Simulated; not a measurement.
# HfSi2N2: from a guess to a relaxed structure, part 2 of 3

Where does this trial cell of HfSi2N2 go when cell and atoms are let free?

DFT PBE, scalar-relativistic, plane waves, PAW.

**3. Coarse relaxation**

input.yaml, as its differences from that of step 2:

```diff
@@ -24 +24,6 @@
   eigenvalues: true
+relax:
+  adjacent_minimum: "off"
+  f_tol: 0.04
+  max_steps: 70
+  cell: { stress_tol: 0.4 }
```

On the command line:

```sh
dft run input.yaml --threads 1 --pin off --max-ram 2560MiB --backend cpu --events-out ev --progress --plain --runs-dir out
```

The log of the run:

```text
Warning: RAYON_NUM_THREADS=1 ignored (pool sized by the plan → 1); use --threads N
Engine: dft, x86_64-unknown-linux-gnu
Pseudopotentials: kind: paw
Pseudopotential: Hf, paw, valence charge 26, recommended cutoff 420 eV (normal), Hf.paw
Pseudopotential: Si, paw, valence charge 4, recommended cutoff 420 eV (normal), Si.paw
Pseudopotential: N, paw, valence charge 5, recommended cutoff 420 eV (normal), N.paw
Functional definition: PBE
  parameter kappa = 0.804
  parameter beta = 0.06672455060314922
  exchange = pbe_x(kappa = kappa, mu = beta*pi^2/3)
  correlation = pbe_c(beta = beta)
Crystal: 5 atoms, lattice volume = 72.892 Å³
Basis set: ecut = 420 eV, 1419 PW (Γ), exchange–correlation on 90×90×48 points (8 copies of the dense FFT grid, shifted against one another)
Bands: 27, of which v1, the nominal top of the filled ones, is band 22 counted from 1 (21 counted from 0)
Symmetry: 8 space group operations
Space group: Cmmm (ITA 65), of the structure as read, at distance tolerance 4.2e-5 Å
k-points: 52 of 216
Non-local potential: Hf, projectors of the file, l = 0: 3, l = 1: 2, l = 2: 2, l = 3: 3
Non-local potential: Si, projectors of the file, l = 0: 2, l = 1: 2, l = 2: 2
Non-local potential: N, projectors of the file, l = 0: 2, l = 1: 2, l = 2: 1
PAW form: soft (Blöchl's): semilocal exchange-correlation on the pseudo side does not see the compensation charge
PAW one-centre angular grid: Hf, 590 points (default); XC on 64 Gauss nodes
PAW one-centre angular grid: Si, 110 points (default); XC on 64 Gauss nodes
PAW one-centre angular grid: N, 110 points (default); XC on 64 Gauss nodes
Initial density: superposition of atomic densities (neutral atoms: chi_scale 0, normalization atom), corrected by the library's trained network
Initial wavefunctions: pseudopotential atomic-orbital guess
Functional: x = pbe(κ = 0.804, μ = 0.2195149727645171), c = pbe(β = 0.06672455060314922)
SCF iter   1: F=—  HF=-17754.710260 eV  |F-HF|=—  |Δ(HF+E_count)|=         —  Δρ=6.76e-3  dr2=3.82e-2  ethr=1.77e-3  ⟨swp⟩=5.3  Hψ=5788  notcnv=0
preconditioner: auto → Kerker (q_TF=auto, 2.508 Å⁻¹)  [metal: Δε(μ)=0.001 eV  Ē_g=10.208 eV  σ=0.100 eV  W_gap=0.00  n_scr=18 (ndim 8)  ℏωp=26.1 eV  f_vac=0.000  D(μ)=2.18/eV (n_scr^D=14)]
SCF iter   2: F=—  HF=-17754.708684 eV  |F-HF|=—  |Δ(HF+E_count)|=   1.58e-3  Δρ=3.84e-3  dr2=1.64e-2  ethr=8.69e-5  ⟨swp⟩=1.0  Hψ=1820  notcnv=0
SCF iter   3: F=—  HF=-17754.707377 eV  |F-HF|=—  |Δ(HF+E_count)|=   1.31e-3  Δρ=8.74e-4  dr2=8.73e-4  ethr=3.72e-5  ⟨swp⟩=2.0  Hψ=1717  notcnv=0
SCF iter   4: F=—  HF=-17754.707293 eV  |F-HF|=—  |Δ(HF+E_count)|=   8.34e-5  Δρ=2.34e-4  dr2=5.91e-5  ethr=1.98e-6  ⟨swp⟩=1.6  Hψ=1438  notcnv=0
SCF iter   5: F=—  HF=-17754.707320 eV  |F-HF|=—  |Δ(HF+E_count)|=   2.71e-5  Δρ=7.65e-5  dr2=9.90e-6  ethr=1.34e-7  ⟨swp⟩=2.4  Hψ=2308  notcnv=0
SCF iter   6: F=—  HF=-17754.707319 eV  |F-HF|=—  |Δ(HF+E_count)|=   1.03e-6  Δρ=5.71e-5  dr2=5.72e-6  ethr=2.25e-8  ⟨swp⟩=2.0  Hψ=2469  notcnv=0
SCF iter   7: F=—  HF=-17754.707318 eV  |F-HF|=—  |Δ(HF+E_count)|=   1.67e-6  Δρ=2.38e-5  dr2=9.67e-7  ethr=1.30e-8  ⟨swp⟩=2.5  Hψ=2467  notcnv=0
SCF iter   8: F=-17754.707318 eV  HF=-17754.707318 eV  |F-HF|=1.81e-9  |Δ(HF+E_count)|=   1.91e-8  Δρ=3.07e-6  dr2=5.27e-9  ethr=2.27e-10  ⟨swp⟩=5.2  Hψ=6132  notcnv=0
SCF 1 converged in 8 iterations: F = -17754.707318 eV  dr2 = 5.27e-9
relax step   1: F+E_penalty+E_count = -17754.70731774 eV  Δ(F+E_penalty+E_count) = +0.000e0 eV  max|allowed force component| = 2.384e0 eV/Å  Δτ_max = 0.0000 Å  P = -8.431 GPa  Ω = 72.892 Å³  (8 SCF iters, dr2 threshold 1.00e-7 eV, accepted)
Crystal: 5 atoms, lattice volume = 67.238 Å³
Basis set: ecut = 420 eV, 1335 PW (Γ), exchange–correlation on 90×90×48 points (8 copies of the dense FFT grid, shifted against one another)
Initial density: handed on by an earlier stage of this run
Initial wavefunctions: those handed on with the density
iter 1 solved again at ethr=4.57e-4 eV; its pass at ethr=3.10e-3 eV (dr2=2.01e-1 eV) is discarded
SCF iter   1: F=—  HF=-17756.094891 eV  |F-HF|=—  |Δ(HF+E_count)|=         —  Δρ=1.89e-2  dr2=2.01e-1  ethr=4.57e-4  ⟨swp⟩=1.1  Hψ=7994  notcnv=0
preconditioner: auto → Kerker (q_TF=auto, 2.542 Å⁻¹)  [metal: Δε(μ)=0.017 eV  Ē_g=10.538 eV  σ=0.100 eV  W_gap=0.10  n_scr=18 (ndim 8)  ℏωp=27.2 eV  f_vac=0.000  D(μ)=1.95/eV (n_scr^D=14)]
SCF iter   2: F=—  HF=-17756.062600 eV  |F-HF|=—  |Δ(HF+E_count)|=   3.23e-2  Δρ=9.30e-3  dr2=6.65e-2  ethr=4.56e-4  ⟨swp⟩=1.0  Hψ=1405  notcnv=0
SCF iter   3: F=—  HF=-17756.055884 eV  |F-HF|=—  |Δ(HF+E_count)|=   6.72e-3  Δρ=2.15e-3  dr2=2.37e-3  ethr=1.51e-4  ⟨swp⟩=2.1  Hψ=2426  notcnv=0
SCF iter   4: F=—  HF=-17756.051258 eV  |F-HF|=—  |Δ(HF+E_count)|=   4.63e-3  Δρ=1.36e-3  dr2=1.74e-3  ethr=5.39e-6  ⟨swp⟩=2.0  Hψ=2545  notcnv=0
SCF iter   5: F=—  HF=-17756.051192 eV  |F-HF|=—  |Δ(HF+E_count)|=   6.63e-5  Δρ=2.95e-4  dr2=5.15e-5  ethr=3.95e-6  ⟨swp⟩=2.0  Hψ=2233  notcnv=0
SCF iter   6: F=—  HF=-17756.051034 eV  |F-HF|=—  |Δ(HF+E_count)|=   1.58e-4  Δρ=1.24e-4  dr2=8.58e-6  ethr=1.17e-7  ⟨swp⟩=2.1  Hψ=2555  notcnv=0
SCF iter   7: F=—  HF=-17756.051039 eV  |F-HF|=—  |Δ(HF+E_count)|=   5.11e-6  Δρ=2.16e-5  dr2=4.26e-7  ethr=1.14e-9  ⟨swp⟩=6.2  Hψ=8568  notcnv=0
SCF iter   8: F=—  HF=-17756.051039 eV  |F-HF|=—  |Δ(HF+E_count)|=   6.33e-8  Δρ=9.78e-6  dr2=9.20e-8  ethr=9.68e-10  ⟨swp⟩=4.4  Hψ=5272  notcnv=0
SCF iter   9: F=-17756.051039 eV  HF=-17756.051039 eV  |F-HF|=2.87e-8  |Δ(HF+E_count)|=   2.49e-7  Δρ=3.10e-6  dr2=6.18e-9  ethr=2.09e-10  ⟨swp⟩=5.4  Hψ=5523  notcnv=0
the search or the solves at the SCF's close seem to have found levels that the self-consistency loop had missed (the run counts 1). By its estimate they hold under 1e-12 electrons; where the run keeps them, the occupations were computed again with them
SCF 2 converged in 9 iterations: F = -17756.051039 eV  dr2 = 6.18e-9
relax step   2: F+E_penalty+E_count = -17756.05103866 eV  Δ(F+E_penalty+E_count) = -1.344e0 eV  max|allowed force component| = 1.855e0 eV/Å  Δτ_max = 0.1695 Å  P = -5.638 GPa  Ω = 67.238 Å³  energy of the carried Pulay correction = +9.603e-3 eV  (9 SCF iters, dr2 threshold 5.00e-7 eV, accepted)
Crystal: 5 atoms, lattice volume = 62.391 Å³
Basis set: ecut = 420 eV, 1215 PW (Γ), exchange–correlation on 90×90×48 points (8 copies of the dense FFT grid, shifted against one another)
iter 1 solved again at ethr=6.14e-4 eV; its pass at ethr=3.10e-3 eV (dr2=2.70e-1 eV) is discarded
SCF iter   1: F=—  HF=-17757.481224 eV  |F-HF|=—  |Δ(HF+E_count)|=         —  Δρ=1.77e-2  dr2=2.70e-1  ethr=6.14e-4  ⟨swp⟩=1.8  Hψ=8703  notcnv=0
preconditioner: auto → Kerker (q_TF=auto, 2.574 Å⁻¹)  [metal: Δε(μ)=0.021 eV  Ē_g=10.858 eV  σ=0.100 eV  W_gap=0.12  n_scr=18 (ndim 8)  ℏωp=28.2 eV  f_vac=0.000  D(μ)=2.02/eV (n_scr^D=14)]
SCF iter   2: F=—  HF=-17757.447453 eV  |F-HF|=—  |Δ(HF+E_count)|=   3.38e-2  Δρ=8.48e-3  dr2=6.88e-2  ethr=6.14e-4  ⟨swp⟩=1.9  Hψ=1529  notcnv=0
SCF iter   3: F=—  HF=-17757.440476 eV  |F-HF|=—  |Δ(HF+E_count)|=   6.98e-3  Δρ=2.97e-3  dr2=5.92e-3  ethr=1.56e-4  ⟨swp⟩=2.1  Hψ=2148  notcnv=0
SCF iter   4: F=—  HF=-17757.439602 eV  |F-HF|=—  |Δ(HF+E_count)|=   8.73e-4  Δρ=1.01e-3  dr2=5.77e-4  ethr=1.35e-5  ⟨swp⟩=2.1  Hψ=2365  notcnv=0
SCF iter   5: F=—  HF=-17757.439677 eV  |F-HF|=—  |Δ(HF+E_count)|=   7.46e-5  Δρ=4.84e-4  dr2=1.46e-4  ethr=1.31e-6  ⟨swp⟩=2.2  Hψ=2560  notcnv=0
SCF iter   6: F=—  HF=-17757.439539 eV  |F-HF|=—  |Δ(HF+E_count)|=   1.37e-4  Δρ=1.57e-4  dr2=1.33e-5  ethr=3.31e-7  ⟨swp⟩=3.0  Hψ=2807  notcnv=0
SCF iter   7: F=—  HF=-17757.439538 eV  |F-HF|=—  |Δ(HF+E_count)|=   1.25e-6  Δρ=4.78e-5  dr2=1.67e-6  ethr=3.01e-8  ⟨swp⟩=2.0  Hψ=2541  notcnv=0
SCF iter   8: F=-17757.439537 eV  HF=-17757.439537 eV  |F-HF|=1.36e-7  |Δ(HF+E_count)|=   1.23e-6  Δρ=1.32e-5  dr2=1.52e-7  ethr=1.14e-9  ⟨swp⟩=8.2  Hψ=7992  notcnv=0
SCF 3 converged in 8 iterations: F = -17757.439537 eV  dr2 = 1.52e-7
relax step   3: F+E_penalty+E_count = -17757.43953674 eV  Δ(F+E_penalty+E_count) = -1.388e0 eV  max|allowed force component| = 1.205e0 eV/Å  Δτ_max = 0.1595 Å  P = -1.882 GPa  Ω = 62.391 Å³  energy of the carried Pulay correction = +1.848e-2 eV  (8 SCF iters, dr2 threshold 5.00e-7 eV, accepted)
[... from here on, the SCF cycles and remarks between the steps are left out ...]
relax step   4: F+E_penalty+E_count = -17758.47320846 eV  Δ(F+E_penalty+E_count) = -1.034e0 eV  max|allowed force component| = 9.737e-1 eV/Å  Δτ_max = 0.1124 Å  P = +1.154 GPa  Ω = 59.057 Å³  energy of the carried Pulay correction = +2.496e-2 eV  (8 SCF iters, dr2 threshold 5.00e-7 eV, accepted)
relax step   5: F+E_penalty+E_count = -17759.15281651 eV  Δ(F+E_penalty+E_count) = -6.796e-1 eV  max|allowed force component| = 3.842e-1 eV/Å  Δτ_max = 0.1038 Å  P = +5.075 GPa  Ω = 56.493 Å³  energy of the carried Pulay correction = +3.018e-2 eV  (8 SCF iters, dr2 threshold 5.00e-7 eV, accepted)
relax step   6: F+E_penalty+E_count = -17759.22970221 eV  Δ(F+E_penalty+E_count) = -7.689e-2 eV  max|allowed force component| = 3.479e-1 eV/Å  Δτ_max = 0.0340 Å  P = +1.229 GPa  Ω = 58.037 Å³  energy of the carried Pulay correction = +2.701e-2 eV  (8 SCF iters, dr2 threshold 5.00e-7 eV, accepted)
relax step   7: F+E_penalty+E_count = -17759.27172358 eV  Δ(F+E_penalty+E_count) = -4.202e-2 eV  max|allowed force component| = 1.411e-1 eV/Å  Δτ_max = 0.0666 Å  P = +1.695 GPa  Ω = 58.873 Å³  energy of the carried Pulay correction = +2.533e-2 eV  (8 SCF iters, dr2 threshold 5.00e-7 eV, accepted)
relax step   8: F+E_penalty+E_count = -17759.28743083 eV  Δ(F+E_penalty+E_count) = -1.571e-2 eV  max|allowed force component| = 8.209e-2 eV/Å  Δτ_max = 0.0513 Å  P = +0.111 GPa  Ω = 60.382 Å³  energy of the carried Pulay correction = +2.235e-2 eV  (9 SCF iters, dr2 threshold 5.00e-7 eV, accepted)
relax step   9: F+E_penalty+E_count = -17759.29112464 eV  Δ(F+E_penalty+E_count) = -3.694e-3 eV  max|allowed force component| = 5.742e-2 eV/Å  Δτ_max = 0.0268 Å  P = +0.112 GPa  Ω = 60.879 Å³  energy of the carried Pulay correction = +2.138e-2 eV  (7 SCF iters, dr2 threshold 5.00e-7 eV, accepted)
relax step  10: F+E_penalty+E_count = -17759.45355155 eV  Δ(F+E_penalty+E_count) = -1.624e-1 eV  max|allowed force component| = 7.378e-1 eV/Å  Δτ_max = 0.1950 Å  P = +2.837 GPa  Ω = 64.491 Å³  energy of the carried Pulay correction = +1.456e-2 eV  (9 SCF iters, dr2 threshold 5.00e-7 eV, accepted)
relax step  11: F+E_penalty+E_count = -17759.51299962 eV  Δ(F+E_penalty+E_count) = -5.945e-2 eV  max|allowed force component| = 9.787e-1 eV/Å  Δτ_max = 0.0225 Å  P = +1.861 GPa  Ω = 65.423 Å³  energy of the carried Pulay correction = +1.285e-2 eV  (8 SCF iters, dr2 threshold 5.00e-7 eV, accepted)
relax step  12: F+E_penalty+E_count = -17760.05285366 eV  Δ(F+E_penalty+E_count) = -5.399e-1 eV  max|allowed force component| = 2.201e-1 eV/Å  Δτ_max = 0.1946 Å  P = +4.962 GPa  Ω = 69.065 Å³  energy of the carried Pulay correction = +6.416e-3 eV  (10 SCF iters, dr2 threshold 5.00e-7 eV, accepted)
relax step  13: F+E_penalty+E_count = -17760.12137065 eV  Δ(F+E_penalty+E_count) = -6.852e-2 eV  max|allowed force component| = 2.604e-1 eV/Å  Δτ_max = 0.0477 Å  P = -0.479 GPa  Ω = 71.507 Å³  energy of the carried Pulay correction = +2.283e-3 eV  (9 SCF iters, dr2 threshold 5.00e-7 eV, accepted)
relax step  14: F+E_penalty+E_count = -17760.14379551 eV  Δ(F+E_penalty+E_count) = -2.242e-2 eV  max|allowed force component| = 5.937e-1 eV/Å  Δτ_max = 0.0160 Å  P = -2.130 GPa  Ω = 72.707 Å³  energy of the carried Pulay correction = +3.023e-4 eV  (8 SCF iters, dr2 threshold 5.00e-7 eV, accepted)
relax step  15: F+E_penalty+E_count = -17759.92790999 eV  Δ(F+E_penalty+E_count) = +2.159e-1 eV  max|allowed force component| = 1.722e0 eV/Å  Δτ_max = 0.0956 Å  P = -2.734 GPa  Ω = 69.777 Å³  energy of the carried Pulay correction = +5.196e-3 eV  (9 SCF iters, dr2 threshold 5.00e-7 eV, rejected (line search))
relax step  16: F+E_penalty+E_count = -17760.10804974 eV  Δ(F+E_penalty+E_count) = +3.575e-2 eV  max|allowed force component| = 6.165e-1 eV/Å  Δτ_max = 0.0925 Å  P = -0.428 GPa  Ω = 72.973 Å³  energy of the carried Pulay correction = -1.324e-4 eV  (11 SCF iters, rejected (line search))
relax step  17: F+E_penalty+E_count = -17760.16453135 eV  Δ(F+E_penalty+E_count) = -2.074e-2 eV  max|allowed force component| = 3.599e-1 eV/Å  Δτ_max = 0.0406 Å  P = -0.485 GPa  Ω = 71.683 Å³  energy of the carried Pulay correction = +1.990e-3 eV  (12 SCF iters, accepted)
relax step  18: F+E_penalty+E_count = -17760.17356577 eV  Δ(F+E_penalty+E_count) = -9.034e-3 eV  max|allowed force component| = 1.723e-1 eV/Å  Δτ_max = 0.0160 Å  P = +0.363 GPa  Ω = 71.739 Å³  energy of the carried Pulay correction = +1.897e-3 eV  (7 SCF iters, dr2 threshold 5.00e-7 eV, accepted)
relax step  19: F+E_penalty+E_count = -17760.17576933 eV  Δ(F+E_penalty+E_count) = -2.204e-3 eV  max|allowed force component| = 2.568e-2 eV/Å  Δτ_max = 0.0057 Å  P = +0.810 GPa  Ω = 71.378 Å³  energy of the carried Pulay correction = +2.498e-3 eV  (7 SCF iters, dr2 threshold 5.00e-7 eV, accepted)
relax step  20: F+E_penalty+E_count = -17760.17727498 eV  Δ(F+E_penalty+E_count) = -1.506e-3 eV  max|allowed force component| = 1.737e-2 eV/Å  Δτ_max = 0.0029 Å  P = -0.066 GPa  Ω = 71.809 Å³  energy of the carried Pulay correction = +1.781e-3 eV  (6 SCF iters, dr2 threshold 5.00e-7 eV, accepted)
relax step  21: F+E_penalty+E_count = -17760.24803348 eV  Δ(F+E_penalty+E_count) = -7.076e-2 eV  max|allowed force component| = 1.128e-1 eV/Å  Δτ_max = 0.0000 Å  P = +0.866 GPa  Ω = 71.809 Å³  stress off target by 2.53e0 GPa  SCF on the basis re-selected at this cell (its energy is not comparable with the rows above)  (7 SCF iters)
relax step  22: F+E_penalty+E_count = -17760.25980533 eV  Δ(F+E_penalty+E_count) = -1.177e-2 eV  max|allowed force component| = 1.327e-1 eV/Å  Δτ_max = 0.0086 Å  P = +0.567 GPa  Ω = 72.449 Å³  energy of the carried Pulay correction = -8.752e-4 eV  (7 SCF iters, dr2 threshold 5.00e-7 eV, accepted)
relax step  23: F+E_penalty+E_count = -17760.26814356 eV  Δ(F+E_penalty+E_count) = -8.338e-3 eV  max|allowed force component| = 4.561e-2 eV/Å  Δτ_max = 0.0161 Å  P = +0.073 GPa  Ω = 73.713 Å³  energy of the carried Pulay correction = -2.681e-3 eV  (8 SCF iters, dr2 threshold 5.00e-7 eV, accepted)
relax step  24: F+E_penalty+E_count = -17760.26923345 eV  Δ(F+E_penalty+E_count) = -1.090e-3 eV  max|allowed force component| = 3.915e-2 eV/Å  Δτ_max = 0.0014 Å  P = -0.039 GPa  Ω = 73.870 Å³  energy of the carried Pulay correction = -2.860e-3 eV  (7 SCF iters, dr2 threshold 5.00e-7 eV, accepted)
Basis set: ecut = 420 eV, 1427 PW (Γ), exchange–correlation on 120×120×40 points (8 copies of the dense FFT grid, shifted against one another)
iter 1 solved again at ethr=1.70e-7 eV; its pass at ethr=3.10e-3 eV (dr2=7.49e-5 eV) is discarded
SCF iter   1: F=—  HF=-17760.273432 eV  |F-HF|=—  |Δ(HF+E_count)|=         —  Δρ=1.88e-4  dr2=3.08e-6  ethr=1.70e-7  ⟨swp⟩=3.0  Hψ=9730  notcnv=0
preconditioner: auto → Kerker (q_TF=auto, 2.503 Å⁻¹)  [metal: Δε(μ)=0.007 eV  Ē_g=11.239 eV  σ=0.100 eV  W_gap=0.04  n_scr=20 (ndim 8)  ℏωp=25.9 eV  f_vac=0.000  D(μ)=1.91/eV (n_scr^D=8)]
SCF iter   2: F=—  HF=-17760.273445 eV  |F-HF|=—  |Δ(HF+E_count)|=   1.32e-5  Δρ=9.80e-5  dr2=1.06e-6  ethr=6.99e-9  ⟨swp⟩=2.0  Hψ=2350  notcnv=0
SCF iter   3: F=—  HF=-17760.273451 eV  |F-HF|=—  |Δ(HF+E_count)|=   5.48e-6  Δρ=4.16e-5  dr2=1.75e-7  ethr=2.42e-9  ⟨swp⟩=2.0  Hψ=2192  notcnv=0
SCF iter   4: F=—  HF=-17760.273452 eV  |F-HF|=—  |Δ(HF+E_count)|=   1.05e-6  Δρ=4.23e-6  dr2=8.39e-9  ethr=3.98e-10  ⟨swp⟩=2.0  Hψ=2349  notcnv=0
SCF iter   5: F=—  HF=-17760.273452 eV  |F-HF|=—  |Δ(HF+E_count)|=   6.76e-9  Δρ=1.53e-6  dr2=4.40e-9  ethr=7.27e-12  ⟨swp⟩=5.5  Hψ=5829  notcnv=0
SCF iter   6: F=-17760.273452 eV  HF=-17760.273452 eV  |F-HF|=7.06e-10  |Δ(HF+E_count)|=   1.45e-9  Δρ=4.73e-7  dr2=8.60e-10  ethr=7.27e-12  ⟨swp⟩=4.0  Hψ=4824  notcnv=0
SCF 25 converged in 6 iterations: F = -17760.273452 eV  dr2 = 8.60e-10
relax step  25: F+E_penalty+E_count = -17760.27345166 eV  Δ(F+E_penalty+E_count) = -4.218e-3 eV  max|allowed force component| = 3.916e-2 eV/Å  Δτ_max = 0.0000 Å  P = +0.049 GPa  Ω = 73.870 Å³  stress off target by 2.74e-1 GPa  SCF on the basis re-selected at this cell (its energy is not comparable with the rows above)  (6 SCF iters)
basis re-selected at this cell: Δ(F+E_penalty+E_count) = -4.218e-3 eV, ΔP = +0.088 GPa vs the last step (what re-selecting the basis moved, of the pressure what is left beyond the Pulay correction that the steps carried, after the strain that the cell walked since its last selection, with what the two solves' SCF thresholds leave and, on support functions, any second-order correction that the steps lacked; it is no measure of the basis error at this ecutwfc). The dense FFT grid was sized anew with the basis: this SCF ran on 60×60×20 points, the steps before it on 54×54×20, so part of this shift can come from that change (see relax.cell in the input reference). This SCF's stress stands 2.74e-1 GPa from its target on what of the cell is left free (relax.cell.stress_tol is 4.00e-1 GPa) and its largest allowed force component is 3.92e-2 eV/Å (relax.f_tol is 4.00e-2 eV/Å): within both
SCF converged after 6 iterations
Free energy (F): -17760.273452 eV
Harris-Foulkes:  -17760.273452 eV  (|F-HF|=7.06e-10)
Internal energy: -17760.263889 eV  (E = F + TS)
E sigma→0 (E₀):  -17760.268670 eV
Entropy (-TS):   -0.009563 eV (-1.913 meV/atom)
Fermi energy:    11.001461 eV
--- Per-component energies (eV) ---
  E_band       = -120.575867
  E_kinetic    = 759.088690
  E_local      = -12107.080896  (includes V_loc(G=0)·N_el)
  E_nonlocal   = -1100.100567
  E_hartree    = 5727.163126
  E_xc         = -528.974019
  E_vxc        = -510.391230  (∫ρ·V_xc dr)
  E_paw        = -8204.950520  (= ΣΔE_a)
  E_vpaw       = 1383.578667  (= ΣTr[D̂ρ^β])
  E_aug_tail   = 0.000199  (compensation charges beyond the density's cutoff)
  E_ewald      = -2305.409902
  E_smearing   = -0.009563  (= −TS)
  E_closure    = 0.000000  (closes the sum)
  Σ components = -17760.273452   (vs F -17760.273452, Δ=0.00e0)
--- Forces (eV/Å), atoms counted from 1 ---
  atom   1  Hf    -0.00000000    -0.00000000     0.00000000
  atom   2  Si     0.00000000    -0.03916104    -0.00000000
  atom   3  Si     0.00000000     0.03916104     0.00000000
  atom   4  N      0.00000000    -0.00512791    -0.00000000
  atom   5  N      0.00000000     0.00512791     0.00000000
  max |Σ_I F_I| component: 8.67e-19 eV/Å
--- Stress (GPa, compression-positive) ---
       -0.166811      -0.000000      -0.000000
       -0.000000       0.274108       0.000000
       -0.000000       0.000000       0.040043
  P = ⅓ Tr σ = 0.0491 GPa (0.491 kbar)
--- Band table (eV; the first three rows and the last of 52) ---
  k-point 0: bands = ["-50.7785", "-19.5050", "-19.3659", "-19.1742", "-8.5996", "-0.9853", "-0.7292", "-0.6993", "-0.6427", "-0.6015", "-0.5992", "-0.5881", "-0.2225", "0.0274", "4.6377", "4.8972", "7.3149", "7.7825", "9.1402", "9.3092", "10.3173", "10.5308", "13.1460", "15.0099", "15.0960", "15.5267", "15.6559"]
  k-point 1: bands = ["-50.7612", "-19.5213", "-19.4685", "-19.3240", "-8.1452", "-0.9319", "-0.7035", "-0.7029", "-0.6333", "-0.6186", "-0.6145", "-0.5873", "-0.0125", "0.2035", "4.9736", "5.0960", "6.1586", "6.4086", "9.6735", "9.9586", "10.4952", "10.8970", "11.8776", "13.4684", "15.0142", "15.3033", "15.9654"]
  k-point 2: bands = ["-50.7263", "-20.1506", "-19.3945", "-19.2389", "-7.2317", "-0.7830", "-0.6882", "-0.6406", "-0.6399", "-0.6289", "-0.6143", "-0.5853", "-0.1666", "1.3678", "3.7117", "5.0139", "5.9171", "5.9766", "8.3489", "9.5506", "10.3399", "10.6383", "12.1772", "14.2659", "14.2738", "15.1234", "15.4471"]
  k-point 51: bands = ["-50.7088", "-20.4395", "-19.3570", "-19.1956", "-6.7522", "-0.6859", "-0.6523", "-0.6475", "-0.6049", "-0.5953", "-0.5820", "-0.5818", "-0.3355", "2.4607", "2.6413", "4.4284", "6.2575", "6.3517", "6.9929", "8.7163", "10.5824", "11.4041", "12.3233", "13.3315", "14.3786", "14.8309", "14.9873"]
--- Relaxed structure (23 steps of the walk, 21 accepted, 2 SCFs on fresh bases) ---
  F+E_penalty+E_count = -17760.27345166 eV   max|allowed force component| = 3.916e-2 eV/Å   (the final SCF, on the basis selected at the relaxed cell)
  cell:  # Å, volume = 73.8697 Å³
    - [1.551673556429339, -8.206537002881404, 0.0]
    - [1.551673556429339, 8.206537002881404, 0.0]
    - [0.0, 0.0, 2.900521908003859]
  atoms:
    - { symbol: Hf, position: [-5.182963527932601e-19, 5.182963527932599e-19, 0.0] }
    - { symbol: Si, position: [0.1915850547135748, 0.8084149452864252, 0.0] }
    - { symbol: Si, position: [0.8084149452864252, 0.1915850547135748, 0.0] }
    - { symbol: N, position: [0.45431390658428766, 0.5456860934157124, 0.5] }
    - { symbol: N, position: [0.5456860934157124, 0.4543139065842876, 0.5] }
```

It took 6.5 min on 1 thread of Intel Xeon at 2.50GHz (Skylake/Cascade Lake), shared host; peak memory 0.48 GiB.

Relaxation path:

| step | energy from step 1 (eV/cell) | largest force component (eV/Å) | pressure (GPa) | volume (Å³) |
| --- | --- | --- | --- | --- |
| 1 | 0.0000 | 2.3843 | -8.43 | 72.89 |
| 2 | -1.3437 | 1.8548 | -5.64 | 67.24 |
| 3 | -2.7322 | 1.2054 | -1.88 | 62.39 |
| 4 | -3.7659 | 0.9737 | 1.15 | 59.06 |
| 5 | -4.4455 | 0.3842 | 5.07 | 56.49 |
| 6 | -4.5224 | 0.3479 | 1.23 | 58.04 |
| 7 | -4.5644 | 0.1411 | 1.69 | 58.87 |
| 8 | -4.5801 | 0.0821 | 0.11 | 60.38 |
| 9 | -4.5838 | 0.0574 | 0.11 | 60.88 |
| 10 | -4.7462 | 0.7378 | 2.84 | 64.49 |
| 11 | -4.8057 | 0.9787 | 1.86 | 65.42 |
| 12 | -5.3455 | 0.2201 | 4.96 | 69.07 |
| 13 | -5.4141 | 0.2604 | -0.48 | 71.51 |
| 14 | -5.4365 | 0.5937 | -2.13 | 72.71 |
| 15 | -5.2206 | 1.7223 | -2.73 | 69.78 |
| 16 | -5.4007 | 0.6165 | -0.43 | 72.97 |
| 17 | -5.4572 | 0.3599 | -0.49 | 71.68 |
| 18 | -5.4662 | 0.1723 | 0.36 | 71.74 |
| 19 | -5.4685 | 0.0257 | 0.81 | 71.38 |
| 20 | -5.4700 | 0.0174 | -0.07 | 71.81 |
| 21 | -5.5407 | 0.1128 | 0.87 | 71.81 |
| 22 | -5.5525 | 0.1327 | 0.57 | 72.45 |
| 23 | -5.5608 | 0.0456 | 0.07 | 73.71 |
| 24 | -5.5619 | 0.0391 | -0.04 | 73.87 |
| 25 | -5.5661 | 0.0392 | 0.05 | 73.87 |

Step 1 is the start. Steps 21, 25 each repeat the geometry before them on a plane-wave basis chosen anew, so the energy can jump there without any move. Steps 15, 16 were tried and not accepted.

Lengths and angles in the start's conventional setting:

|  | before | after | change |
| --- | --- | --- | --- |
| a (Å) | 3.456 | 3.103 | -10.2 % |
| b (Å) | 12.718 | 16.413 | +29.0 % |
| c (Å) | 3.317 | 2.901 | -12.6 % |
| volume (Å³/atom) | 14.58 | 14.77 | +1.3 % |
| shortest distance (Å) | 2.145 | 1.500 | -30.1 % |
| space group (0.01 Å) | Cmmm | Cmmm | same |

Forces and stress were held to the start's 8 operations: a distortion of lower symmetry was not tested.

[end of part 2 of 3]
